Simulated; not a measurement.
# ZnCu3: a test of stability by relaxation

Aim: for ZnCu3, relax the cell and break the symmetry and see whether a relaxation comes back.

Method: DFT PBEsol, scalar-relativistic, plane waves, PAW.

### Step 1. Starting point

It takes space group P-6m2 (No. 187, hexagonal). Conventional cell: a = 2.561 Å, b = 2.561 Å, c = 8.398 Å, α = 90.00°, β = 90.00°, γ = 120.00°. Zn (site symmetry -6m2) has 6 Zn at 2.56 Å and 6 Cu at 2.60 Å as nearest neighbours. Around Cu (site symmetry -6m2) lie 12 Cu at 2.54 to 2.56 Å. Cu (site symmetry 3m) has 9 Cu at 2.54 to 2.56 Å and 3 Zn at 2.60 Å as nearest neighbours.

As a file:

```cif
data_structure
_symmetry_space_group_name_H-M 'P-6m2'
_symmetry_Int_Tables_number 187
_cell_length_a 2.5615
_cell_length_b 2.5615
_cell_length_c 8.3976
_cell_angle_alpha 90.000
_cell_angle_beta 90.000
_cell_angle_gamma 120.000
_cell_volume 47.72
loop_
_atom_site_label
_atom_site_type_symbol
_atom_site_symmetry_multiplicity
_atom_site_Wyckoff_symbol
_atom_site_fract_x
_atom_site_fract_y
_atom_site_fract_z
_atom_site_occupancy
Zn1 Zn 1 e 0.66667 0.33333 0.00000 1
Cu1 Cu 1 f 0.66667 0.33333 0.50000 1
Cu2 Cu 2 h 0.33333 0.66667 0.25407 1
```

Source of the structure: the Materials Project (structure only).

### Step 2. Quick check of gap, pressure and forces

input.yaml reads:

```yaml
crystal:
  lattice:
    - [2.5614598416, 0.0, 0.0]
    - [-1.2807299208, 2.2182892936, 0.0]
    - [0.0, 0.0, 8.39758655]
  atoms:
    - { symbol: Zn, position: [0.66666667, 0.33333333, 0.0] }
    - { symbol: Cu, position: [0.66666667, 0.33333333, 0.5] }
    - { symbol: Cu, position: [0.33333333, 0.66666667, 0.25407253] }
    - { symbol: Cu, position: [0.33333333, 0.66666667, 0.74592747] }
basis:
  ecutwfc: 420
kpoints:
  mp_grid: { grid: [12, 12, 2] }
hamiltonian:
  xc: pbesol
scf:
  occupations: { method: gaussian, width: 0.1 }
output:
  forces: true
  stress: true
  eigenvalues: true
```

Launch:

```
dft run input.yaml --threads 2 --pin off --max-ram 5120MiB --backend cpu --events-out ev --progress --plain --runs-dir out
```

The program printed, shortened:

```text
Warning: RAYON_NUM_THREADS=2 ignored (pool sized by the plan → 2); use --threads N
[...]
Pseudopotentials: kind: paw
Pseudopotential: Zn, paw, valence charge 12, recommended cutoff 420 eV (normal), Zn.paw
Pseudopotential: Cu, paw, valence charge 19, recommended cutoff 420 eV (normal), Cu.paw
Functional definition: PBEsol
[...]
Crystal: 4 atoms, lattice volume = 47.716 Å³
Basis set: ecut = 420 eV, 947 PW (Γ), exchange–correlation on 36×36×120 points (8 copies of the dense FFT grid, shifted against one another)
Bands: 42, of which v1, the nominal top of the filled ones, is band 35 counted from 1 (34 counted from 0)
Symmetry: 12 space group operations
Space group: P-6m2 (ITA 187), of the structure as read, at distance tolerance 3.6e-5 Å
[...]
SCF converged after 10 iterations
Free energy (F): -23047.295629 eV
[...]
E sigma→0 (E₀):  -23047.291331 eV
Entropy (-TS):   -0.008595 eV (-2.149 meV/atom)
Fermi energy:    15.957349 eV
[...]
--- Forces (eV/Å), atoms counted from 1 ---
  atom   1  Zn     0.00000000    -0.00000000     0.00000000
  atom   2  Cu     0.00000000     0.00000000     0.00000000
  atom   3  Cu    -0.00000000     0.00000000     0.02727092
  atom   4  Cu    -0.00000000     0.00000000    -0.02727092
[...]
--- Stress (GPa, compression-positive) ---
       -0.109849       0.000000       0.000000
        0.000000      -0.109849       0.000000
        0.000000       0.000000      -3.494867
  P = ⅓ Tr σ = -1.2382 GPa (-12.382 kbar)
--- Band table (eV; the first three rows and the last of 38) ---
[...]
```

Run time: 4 s. Hardware: 2 threads of Arm Neoverse V1, shared host; peak memory 0.34 GiB.

From the probe: pressure -1.2 GPa, largest force 0.03 eV/Å, gap on this mesh none (metal). By this gap the next run takes a mesh of 18×18×6.

(Continued in part 2 of 4.)
